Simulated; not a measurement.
**MnPt3: a trigonal deformation path**

The task, for MnPt3: follow a trigonal deformation at fixed volume.

Computed with an electronic-structure code (DFT PBE, scalar-relativistic, plane waves, PAW, unless a step's input says otherwise).

3 further runs of the same task are left out: 1 that didn't finish, 2 set aside as unsound or not needed.

## Step 1: Starting point

It takes space group Pm-3m (No. 221, cubic). Conventional cell: a = 3.927 Å, b = 3.927 Å, c = 3.927 Å, α = 90.00°, β = 90.00°, γ = 90.00°. Mn (site symmetry m-3m) has 12 Pt at 2.78 Å as nearest neighbours. Around Pt (site symmetry 4/mmm) lie 4 Mn at 2.78 Å and 8 Pt at 2.78 Å.

Coordinates:

```
CELL_PARAMETERS angstrom
3.92662 0.00000 0.00000
0.00000 3.92662 0.00000
0.00000 0.00000 3.92662
ATOMIC_POSITIONS crystal
Mn 0.00000 0.00000 0.00000
Pt 0.00000 0.50000 0.50000
Pt 0.50000 0.00000 0.50000
Pt 0.50000 0.50000 0.00000
```

This cell was relaxed beforehand with the same method: volume 15.14 Å³/atom, gap on the mesh none (metal), site moments up to 3.8 μB.

## Step 2: The undisturbed cell

Contents of input.yaml:

```yaml
crystal:
  lattice:
    - [3.9266235737, 0.0, 0.0]
    - [0.0, 3.9266235737, 0.0]
    - [0.0, 0.0, 3.9266235737]
  atoms:
    - { symbol: Mn, position: [0.0, 0.0, 0.0], spin: 4.17 }
    - { symbol: Pt, position: [0.0, 0.5, 0.5], spin: 0.16 }
    - { symbol: Pt, position: [0.5, 0.0, 0.5], spin: 0.16 }
    - { symbol: Pt, position: [0.5, 0.5, 0.0], spin: 0.16 }
basis:
  ecutwfc: 420
kpoints:
  mp_grid: { grid: [14, 14, 14] }
hamiltonian:
  xc: pbe
scf:
  occupations: { method: gaussian, width: 0.15 }
output:
  forces: true
  stress: true
  eigenvalues: true
  populations: true
magnetization:
  spin_polarized: true
```

Started as:

```console
> dft run input.yaml --threads 1 --pin off --max-ram 2560MiB --backend cpu --events-out ev --progress --plain --runs-dir out
```

Output, cut to the lines that bear on the results:

```text
Warning: RAYON_NUM_THREADS=1 ignored (pool sized by the plan → 1); use --threads N
[...]
Pseudopotentials: kind: paw
Pseudopotential: Mn, paw, valence charge 15, recommended cutoff 420 eV (normal), Mn.paw
Pseudopotential: Pt, paw, valence charge 18, recommended cutoff 420 eV (normal), Pt.paw
Functional definition: PBE
[...]
Crystal: 4 atoms, lattice volume = 60.542 Å³
Basis set: ecut = 420 eV, 1213 PW (Γ), exchange–correlation on 54×54×54 points (8 copies of the dense FFT grid, shifted against one another)
Bands: 45, of which v1, the nominal top of the filled ones, is band 35 counted from 1 (34 counted from 0)
Symmetry: 48 space group operations
Space group: Pm-3m (ITA 221), of the structure as read, at distance tolerance 3.9e-5 Å
Magnetic group: BNS 221.92 (UNI 1594), of the structure as read, at distance tolerance 3.9e-5 Å
k-points: 120 of 2744
[...]
Starting moments: Σ|m| = 4.65 μB on 4 of 4 sites
[...]
SCF iter   1: F=—  HF=-41470.483052 eV  |F-HF|=—  |Δ(HF+E_count)|=         —  Δρ=7.85e-2 (↑7.00e-2 ↓7.85e-2)  dr2=1.87e1  dr2_m=4.60e-2  M=4.349 μB ∫|m|=4.444 μB  β_m=0.30  ethr=3.10e-3  ⟨swp⟩=5.6  Hψ=34822  notcnv=0  defer=108
[...]
spin=Collinear: Kerker preconditioning applied to the charge; magnetization (m = ρ↑ − ρ↓) channel mixes plain (no charge-response kernel on spin).
[...]
SCF iter  11: F=-41469.286800 eV  HF=-41469.286800 eV  |F-HF|=6.18e-8  |Δ(HF+E_count)|=  9.82e-10  Δρ=4.81e-6 (↑4.81e-6 ↓4.61e-6)  dr2=6.58e-8  dr2_m=3.75e-10  M=4.286 μB ∫|m|=4.517 μB  ethr=9.50e-11  ⟨swp⟩=8.0  Hψ=45320  notcnv=0
[...]
SCF converged after 11 iterations
Magnetization: 4.2864 μB (36.6432 up, 32.3568 down)
Absolute magnetization: 4.5191 μB (∫|ρ↑−ρ↓|, with the PAW one-centre terms)
Spin contamination: 0.2181 ħ² per cell (⟨S²⟩ above its minimum at these occupations)
Per-site moments (μB) at R_I (Å): [(3.809256336872753, 1.1453236394037178), (0.15596315251133677, 1.1453236394037178), (0.15596315251133666, 1.1453236394037178), (0.1559631525113363, 1.1453236394037178)]
Free energy (F): -41469.286800 eV
[...]
E sigma→0 (E₀):  -41469.268353 eV
Entropy (-TS):   -0.036895 eV (-9.224 meV/atom)
Fermi energy:    20.875637 eV
[...]
--- Forces (eV/Å), atoms counted from 1 ---
  atom   1  Mn    -0.00000000     0.00000000     0.00000000
  atom   2  Pt     0.00000000     0.00000000     0.00000000
  atom   3  Pt    -0.00000000    -0.00000000     0.00000000
  atom   4  Pt    -0.00000000    -0.00000000    -0.00000000
[...]
--- Stress (GPa, compression-positive) ---
        0.175624       0.000000       0.000000
       -0.000000       0.175624       0.000000
        0.000000       0.000000       0.175624
  P = ⅓ Tr σ = 0.1756 GPa (1.756 kbar)
--- Band table (eV; the first three rows and the last of 240) ---
[...]
--- Löwdin populations: 4 sites ---
  site symbol       q [e]    m [muB]
     0     Mn     14.4431     3.9106
     1     Pt     17.9678     0.1471
     2     Pt     17.9678     0.1471
     3     Pt     17.9678     0.1471
  spilling = 0.009472 (of n_electrons = 69.000000)
```

Wall time 52 s (1 thread of AMD EPYC 7R43 (Zen 3), shared host); peak memory 0.74 GiB.

By site:

```
atom  moment in the atom's sphere (μB)  Löwdin electrons
 Mn1                              3.81             14.44
 Pt2                              0.16             17.97
 Pt3                              0.16             17.97
 Pt4                              0.16             17.97
```

The Löwdin counts miss 0.65 of the 69 electrons, which the atomic orbitals do not span, so they are no charges.

The reference gives a free energy of -41469.2868 eV, pressure 0.18 GPa, largest force 0.000 eV/Å and gap on the mesh none (metal).

## Step 3: Next: a trigonal deformation path

At fixed volume and fractional coordinates, lengths along (0.577, 0.577, 0.577) are scaled against those across it; ρ is that ratio over its starting value.

## Step 4: ρ = 0.500

Changes to input.yaml since step 2:

```diff
@@ -2,5 +2,5 @@
   lattice:
-    - [3.9266235737, 0.0, 0.0]
-    - [0.0, 3.9266235737, 0.0]
-    - [0.0, 0.0, 3.9266235737]
+    - [4.1226964129, -0.8245392826, -0.8245392826]
+    - [-0.8245392826, 4.1226964129, -0.8245392826]
+    - [-0.8245392826, -0.8245392826, 4.1226964129]
   atoms:
```

Started as:

```console
> dft run input.yaml --threads 1 --pin off --max-ram 2560MiB --backend cpu --events-out ev --progress --plain --runs-dir out
```

Output:

```text
Warning: RAYON_NUM_THREADS=1 ignored (pool sized by the plan → 1); use --threads N
Engine: dft, x86_64-unknown-linux-gnu
[... 4 set-up lines as earlier in the session ...]
  parameter kappa = 0.804
  parameter beta = 0.06672455060314922
  exchange = pbe_x(kappa = kappa, mu = beta*pi^2/3)
  correlation = pbe_c(beta = beta)
Crystal: 4 atoms, lattice volume = 60.542 Å³
Basis set: ecut = 420 eV, 1205 PW (Γ), exchange–correlation on 60×60×60 points (8 copies of the dense FFT grid, shifted against one another)
Bands: 45, of which v1, the nominal top of the filled ones, is band 35 counted from 1 (34 counted from 0)
[... 1 set-up line as earlier in the session ...]
Space group: Im-3m (ITA 229), of the structure as read, at distance tolerance 3.9e-5 Å
Magnetic group: BNS 229.140 (UNI 1642), of the structure as read, at distance tolerance 3.9e-5 Å
k-points: 104 of 2744
Non-local potential: Mn, projectors of the file, l = 0: 3, l = 1: 2, l = 2: 3, l = 3: 1
Non-local potential: Pt, projectors of the file, l = 0: 3, l = 1: 2, l = 2: 2, l = 3: 1
PAW form: soft (Blöchl's): semilocal exchange-correlation on the pseudo side does not see the compensation charge
PAW one-centre angular grid: Mn, 590 points (default); XC on 64 Gauss nodes
PAW one-centre angular grid: Pt, 590 points (default); XC on 64 Gauss nodes
Initial density: superposition of atomic densities (chi_scale 0.1, normalization cell, long waves kept (reshape's long-wave potential 0.00 eV rms))
Starting moments: Σ|m| = 4.65 μB on 4 of 4 sites
Initial wavefunctions: pseudopotential atomic-orbital guess
Functional: x = pbe(κ = 0.804, μ = 0.2195149727645171), c = pbe(β = 0.06672455060314922)
SCF iter   1: F=—  HF=-41466.576774 eV  |F-HF|=—  |Δ(HF+E_count)|=         —  Δρ=7.97e-2 (↑6.18e-2 ↓7.97e-2)  dr2=1.58e1  dr2_m=2.35e-1  M=3.668 μB ∫|m|=3.719 μB  β_m=0.30  ethr=3.10e-3  ⟨swp⟩=5.6  Hψ=30936  notcnv=0  defer=72
Mixer restart at iter 1: flushing history
preconditioner: auto → Kerker (q_TF=auto, 2.788 Å⁻¹)  [metal: Δε(μ)=0.002 eV  Ē_g=9.049 eV  σ=0.150 eV  W_gap=0.01  n_scr=18 (ndim 8)  ℏωp=29.0 eV  f_vac=0.000  D(μ)=4.77/eV (n_scr^D=54)]
spin=Collinear: Kerker preconditioning applied to the charge; magnetization (m = ρ↑ − ρ↓) channel mixes plain (no charge-response kernel on spin).
SCF iter   2: F=—  HF=-41466.443946 eV  |F-HF|=—  |Δ(HF+E_count)|=   1.33e-1  Δρ=4.79e-2 (↑3.72e-2 ↓4.79e-2)  dr2=5.99e0  dr2_m=1.59e-1  M=3.704 μB ∫|m|=3.750 μB  β_m=0.49  ethr=3.10e-3  ⟨swp⟩=2.8  Hψ=16476  notcnv=0  defer=714
SCF iter   3: F=—  HF=-41465.782286 eV  |F-HF|=—  |Δ(HF+E_count)|=   6.62e-1  Δρ=1.26e-2 (↑1.08e-2 ↓1.26e-2)  dr2=5.91e-1  dr2_m=4.59e-3  M=3.810 μB ∫|m|=3.848 μB  β_m=0.54  ethr=3.10e-3  ⟨swp⟩=2.4  Hψ=15704  notcnv=0  defer=710
SCF iter   4: F=—  HF=-41465.643082 eV  |F-HF|=—  |Δ(HF+E_count)|=   1.39e-1  Δρ=9.70e-3 (↑7.03e-3 ↓9.70e-3)  dr2=7.69e-2  dr2_m=7.04e-3  M=3.918 μB ∫|m|=3.958 μB  β_m=0.77  ethr=8.57e-4  ⟨swp⟩=2.0  Hψ=12515  notcnv=0  defer=742
SCF iter   5: F=—  HF=-41465.738952 eV  |F-HF|=—  |Δ(HF+E_count)|=   9.59e-2  Δρ=7.37e-3 (↑2.37e-3 ↓7.37e-3)  dr2=2.73e-2  dr2_m=9.46e-3  M=4.014 μB ∫|m|=4.057 μB  β_m=0.89  ethr=1.12e-4  ⟨swp⟩=2.0  Hψ=15459  notcnv=0  defer=746
SCF iter   6: F=—  HF=-41465.758376 eV  |F-HF|=—  |Δ(HF+E_count)|=   1.94e-2  Δρ=2.28e-3 (↑2.28e-3 ↓1.81e-3)  dr2=8.50e-3  dr2_m=7.65e-5  M=4.057 μB ∫|m|=4.101 μB  β_m=0.94  ethr=3.96e-5  ⟨swp⟩=2.0  Hψ=17373  notcnv=0  defer=747
SCF iter   7: F=—  HF=-41465.757916 eV  |F-HF|=—  |Δ(HF+E_count)|=   4.61e-4  Δρ=7.68e-4 (↑4.31e-4 ↓7.68e-4)  dr2=7.79e-4  dr2_m=2.22e-5  M=4.052 μB ∫|m|=4.097 μB  β_m=0.86  ethr=1.23e-5  ⟨swp⟩=1.6  Hψ=10523  notcnv=0  defer=745
SCF iter   8: F=—  HF=-41465.757850 eV  |F-HF|=—  |Δ(HF+E_count)|=   6.60e-5  Δρ=2.03e-4 (↑5.97e-5 ↓2.03e-4)  dr2=1.48e-5  dr2_m=8.53e-6  M=4.049 μB ∫|m|=4.094 μB  β_m=0.93  ethr=1.13e-6  ⟨swp⟩=1.5  Hψ=10644  notcnv=0  defer=745
SCF iter   9: F=—  HF=-41465.757849 eV  |F-HF|=—  |Δ(HF+E_count)|=   4.82e-7  Δρ=1.96e-5 (↑1.45e-5 ↓1.96e-5)  dr2=5.61e-7  dr2_m=5.66e-8  M=4.048 μB ∫|m|=4.093 μB  β_m=0.97  ethr=2.15e-8  ⟨swp⟩=1.9  Hψ=13181  notcnv=0  defer=745
SCF iter  10: F=—  HF=-41465.757849 eV  |F-HF|=—  |Δ(HF+E_count)|=   1.19e-7  Δρ=7.17e-6 (↑7.17e-6 ↓4.06e-6)  dr2=5.54e-8  dr2_m=2.89e-9  M=4.048 μB ∫|m|=4.093 μB  β_m=0.98  ethr=8.13e-10  ⟨swp⟩=2.0  Hψ=13012  notcnv=0  defer=745
SCF iter  11: F=-41465.757849 eV  HF=-41465.757849 eV  |F-HF|=3.00e-8  |Δ(HF+E_count)|=   1.96e-9  Δρ=4.10e-6 (↑2.50e-6 ↓4.10e-6)  dr2=3.40e-8  dr2_m=4.19e-10  M=4.048 μB ∫|m|=4.093 μB  ethr=8.02e-11  ⟨swp⟩=7.9  Hψ=39539  notcnv=0
SCF 1 converged in 11 iterations: F = -41465.757849 eV  dr2 = 3.40e-8
SCF converged after 11 iterations
Magnetization: 4.0482 μB (36.5241 up, 32.4759 down)
Absolute magnetization: 4.0987 μB (∫|ρ↑−ρ↓|, with the PAW one-centre terms)
Spin contamination: 0.2661 ħ² per cell (⟨S²⟩ above its minimum at these occupations)
Per-site moments (μB) at R_I (Å): [(3.5083980160398527, 1.02036736219), (0.08386005111139615, 1.02036736219), (0.08386005111139605, 1.02036736219), (0.08386005111139622, 1.02036736219)]
Free energy (F): -41465.757849 eV
Harris-Foulkes:  -41465.757849 eV  (|F-HF|=3.00e-8)
Internal energy: -41465.722208 eV  (E = F + TS)
E sigma→0 (E₀):  -41465.740028 eV
Entropy (-TS):   -0.035642 eV (-8.910 meV/atom)
Fermi energy:    20.990808 eV
--- Per-component energies (eV) ---
  E_band       = -670.563768
  E_kinetic    = 2235.607489
  E_local      = -6719.383455  (includes V_loc(G=0)·N_el)
  E_nonlocal   = 849.516225
  E_hartree    = 2600.392558
  E_xc         = -903.998013
  E_vxc        = -1060.578302  (∫ρ·V_xc dr)
  E_paw        = -29669.253735  (= ΣΔE_a)
  E_vpaw       = -1176.515111  (= ΣTr[D̂ρ^β])
  E_aug_tail   = 0.000593  (compensation charges beyond the density's cutoff)
  E_ewald      = -9858.603870
  E_smearing   = -0.035642  (= −TS)
  E_closure    = 0.000000  (closes the sum)
  Σ components = -41465.757849   (vs F -41465.757849, Δ=0.00e0)
--- Forces (eV/Å), atoms counted from 1 ---
  atom   1  Mn    -0.00000000     0.00000000    -0.00000000
  atom   2  Pt    -0.00000000    -0.00000000    -0.00000000
  atom   3  Pt    -0.00000000    -0.00000000    -0.00000000
  atom   4  Pt     0.00000000    -0.00000000     0.00000000
  max |Σ_I F_I| component: 1.93e-29 eV/Å
--- Stress (GPa, compression-positive) ---
       37.348200       0.000000       0.000000
        0.000000      37.348200       0.000000
        0.000000       0.000000      37.348200
  P = ⅓ Tr σ = 37.3482 GPa (373.482 kbar)
--- Band table (eV; the first three rows and the last of 208) ---
  k-point 0 ↑: bands = ["-77.4472", "-77.3648", "-77.3648", "-60.3380", "-32.0906", "-32.0906", "-32.0906", "-31.7044", "-31.7044", "-31.7044", "-31.2821", "-31.2821", "-31.2821", "-29.0672", "-29.0672", "-29.0672", "11.4067", "13.9916", "13.9916", "13.9916", "14.2821", "14.2821", "15.6749", "16.2783", "16.2783", "19.0073", "19.0073", "19.0073", "19.2625", "19.2625", "19.2625", "21.1467", "21.1467", "21.1467", "22.2879", "22.2879", "23.7813", "24.9750", "24.9750", "24.9750", "25.8220", "25.8220", "25.8220", "32.0137", "32.0137"]
  k-point 1 ↑: bands = ["-77.4463", "-77.3657", "-77.3648", "-60.3380", "-32.0907", "-32.0811", "-32.0808", "-31.7042", "-31.7035", "-31.7028", "-31.2927", "-31.2923", "-31.2823", "-29.0689", "-29.0689", "-29.0672", "11.4894", "14.0314", "14.0420", "14.0547", "14.3101", "14.3454", "15.7027", "16.2809", "16.3172", "18.9626", "18.9670", "18.9735", "19.1848", "19.2221", "19.2311", "21.0616", "21.1018", "21.1118", "21.9798", "22.1385", "23.3710", "24.8601", "25.0477", "25.3168", "25.5936", "25.8460", "26.1992", "32.1819", "32.3175"]
  k-point 2 ↑: bands = ["-77.4436", "-77.3684", "-77.3648", "-60.3381", "-32.0910", "-32.0531", "-32.0517", "-31.7036", "-31.7012", "-31.6984", "-31.3239", "-31.3223", "-31.2828", "-29.0737", "-29.0736", "-29.0673", "11.7326", "14.1485", "14.1919", "14.2386", "14.3927", "14.5343", "15.7627", "16.3137", "16.4307", "18.7706", "18.7889", "18.8385", "18.9746", "19.1961", "19.2268", "20.8143", "20.9766", "21.0162", "21.3133", "21.7585", "22.5780", "23.9988", "25.2412", "25.6223", "25.9073", "26.0171", "26.9295", "32.7062", "32.8164"]
  k-point 103 ↓: bands = ["-77.3664", "-77.3664", "-77.2856", "-56.4384", "-32.0533", "-32.0533", "-32.0533", "-31.5926", "-31.5926", "-31.5926", "-31.2328", "-31.2328", "-31.2328", "-25.2636", "-25.2636", "-25.2636", "14.1831", "14.1831", "14.6590", "15.2234", "15.5097", "15.5097", "15.5097", "17.0831", "17.0831", "18.7956", "18.7956", "18.7956", "19.8232", "19.8232", "19.8232", "20.3349", "20.3349", "20.3349", "23.1620", "23.1620", "23.1620", "24.2403", "24.2403", "26.4073", "26.4073", "27.8522", "30.6775", "32.3767", "32.3767"]
--- Löwdin populations: 4 sites ---
  site symbol       q [e]    m [muB]
     0     Mn     14.3817     3.7944
     1     Pt     18.0363     0.0738
     2     Pt     18.0363     0.0738
     3     Pt     18.0363     0.0738
  spilling = 0.007384 (of n_electrons = 69.000000)
```

Run time: 43 s. Hardware: 1 thread of AMD EPYC 7R43 (Zen 3), shared host; peak memory 0.7 GiB.

Per atom:

```
atom  moment in the atom's sphere (μB)  Löwdin electrons
 Mn1                              3.51             14.38
 Pt2                              0.08             18.04
 Pt3                              0.08             18.04
 Pt4                              0.08             18.04
```

The Löwdin counts miss 0.51 of the 69 electrons, which the atomic orbitals do not span, so they are no charges.

## Step 5: Point ρ = 2.000

Changes to input.yaml since step 4:

```diff
@@ -2,5 +2,5 @@
   lattice:
-    - [4.1226964129, -0.8245392826, -0.8245392826]
-    - [-0.8245392826, 4.1226964129, -0.8245392826]
-    - [-0.8245392826, -0.8245392826, 4.1226964129]
+    - [4.1554175944, 1.0388543986, 1.0388543986]
+    - [1.0388543986, 4.1554175944, 1.0388543986]
+    - [1.0388543986, 1.0388543986, 4.1554175944]
   atoms:
```

Started as:

```console
> dft run input.yaml --threads 1 --pin off --max-ram 2560MiB --backend cpu --events-out ev --progress --plain --runs-dir out
```

Output, cut to the lines that bear on the results:

```text
Warning: RAYON_NUM_THREADS=1 ignored (pool sized by the plan → 1); use --threads N
[...]
[... 4 set-up lines as earlier in the session ...]
[...]
Crystal: 4 atoms, lattice volume = 60.542 Å³
Basis set: ecut = 420 eV, 1243 PW (Γ), exchange–correlation on 60×60×60 points (8 copies of the dense FFT grid, shifted against one another)
Bands: 45, of which v1, the nominal top of the filled ones, is band 35 counted from 1 (34 counted from 0)
Symmetry: 12 space group operations
Space group: R-3m (ITA 166), of the structure as read, at distance tolerance 3.9e-5 Å
Magnetic group: BNS 166.97 (UNI 1327), of the structure as read, at distance tolerance 3.9e-5 Å
k-points: 288 of 2744
[...]
Starting moments: Σ|m| = 4.65 μB on 4 of 4 sites
[...]
Free energy (F): -41452.929717 eV
[...]
E sigma→0 (E₀):  -41452.912655 eV
Entropy (-TS):   -0.034124 eV (-8.531 meV/atom)
Fermi energy:    20.920094 eV
[...]
--- Forces (eV/Å), atoms counted from 1 ---
  atom   1  Mn    -0.00000000    -0.00000000     0.00000000
  atom   2  Pt    -0.00000000     0.00000000    -0.00000000
  atom   3  Pt     0.00000000     0.00000000    -0.00000000
  atom   4  Pt     0.00000000     0.00000000    -0.00000000
[...]
--- Stress (GPa, compression-positive) ---
      165.058929     -81.918535     -81.918535
      -81.918535     165.058929     -81.918535
      -81.918535     -81.918535     165.058929
  P = ⅓ Tr σ = 165.0589 GPa (1650.589 kbar)
--- Band table (eV; the first three rows and the last of 576) ---
[...]
--- Löwdin populations: 4 sites ---
  site symbol       q [e]    m [muB]
     0     Mn     14.7852     2.6763
     1     Pt     17.8999    -0.0226
     2     Pt     17.8999    -0.0226
     3     Pt     17.8999    -0.0226
  spilling = 0.007465 (of n_electrons = 69.000000)
```

Wall time 2.1 min (1 thread of AMD EPYC 7R43 (Zen 3), shared host); peak memory 1.2 GiB.

## Step 6: Point ρ = 0.710

Changes to input.yaml since step 5:

```diff
@@ -2,5 +2,5 @@
   lattice:
-    - [4.1554175944, 1.0388543986, 1.0388543986]
-    - [1.0388543986, 4.1554175944, 1.0388543986]
-    - [1.0388543986, 1.0388543986, 4.1554175944]
+    - [3.9760135534, -0.4254774651, -0.4254774651]
+    - [-0.4254774651, 3.9760135534, -0.4254774651]
+    - [-0.4254774651, -0.4254774651, 3.9760135534]
   atoms:
```

Started as:

```console
> dft run input.yaml --threads 1 --pin off --max-ram 2560MiB --backend cpu --events-out ev --progress --plain --runs-dir out
```

Output, cut to the lines that bear on the results:

```text
Warning: RAYON_NUM_THREADS=1 ignored (pool sized by the plan → 1); use --threads N
[...]
[... 4 set-up lines as earlier in the session ...]
[...]
Crystal: 4 atoms, lattice volume = 60.542 Å³
Basis set: ecut = 420 eV, 1195 PW (Γ), exchange–correlation on 54×54×54 points (8 copies of the dense FFT grid, shifted against one another)
Bands: 45, of which v1, the nominal top of the filled ones, is band 35 counted from 1 (34 counted from 0)
[... 2 set-up lines as earlier in the session ...]
Magnetic group: BNS 166.97 (UNI 1327), of the structure as read, at distance tolerance 3.9e-5 Å
k-points: 288 of 2744
[...]
Starting moments: Σ|m| = 4.65 μB on 4 of 4 sites
[...]
Free energy (F): -41466.995308 eV
[...]
E sigma→0 (E₀):  -41466.980144 eV
Entropy (-TS):   -0.030328 eV (-7.582 meV/atom)
Fermi energy:    20.860341 eV
[...]
--- Forces (eV/Å), atoms counted from 1 ---
  atom   1  Mn    -0.00000000     0.00000000    -0.00000000
  atom   2  Pt     0.00000000    -0.00000000     0.00000000
  atom   3  Pt    -0.00000000    -0.00000000    -0.00000000
  atom   4  Pt     0.00000000     0.00000000     0.00000000
[...]
--- Stress (GPa, compression-positive) ---
       22.856476      11.102191      11.102191
       11.102191      22.856476      11.102191
       11.102191      11.102191      22.856476
  P = ⅓ Tr σ = 22.8565 GPa (228.565 kbar)
--- Band table (eV; the first three rows and the last of 576) ---
[...]
--- Löwdin populations: 4 sites ---
  site symbol       q [e]    m [muB]
     0     Mn     14.3968     3.8634
     1     Pt     18.0221     0.0897
     2     Pt     18.0221     0.0897
     3     Pt     18.0221     0.0897
  spilling = 0.007783 (of n_electrons = 69.000000)
```

It took 2.2 min on 1 thread of AMD EPYC 7R43 (Zen 3), shared host; peak memory 1.2 GiB.

## Step 7: The scan collected

All points in order; energies are free energies above the reference cell:

```
    ρ  ΔE (meV/atom)  pressure (GPa)  moment (μB/cell)  space group
0.500          882.2            37.3              4.05        Im-3m
0.710          572.9            22.9              4.13         R-3m
1.000            0.0             0.2              4.29        Pm-3m
2.000         4089.3           165.1              2.60         R-3m
```

## Step 8: Summary of results

| quantity | value |
| --- | --- |
| highest point | 4089.3 meV/atom at ρ = 2.000 |

In words: The undisturbed cell stays the lowest of the sampled points. No further minimum shows among the sampled points. At ρ = 0.500 the cell takes another symmetry, Im-3m, 882.2 meV/atom from the start at this fixed volume. The runs treat Pt without spin-orbit coupling.
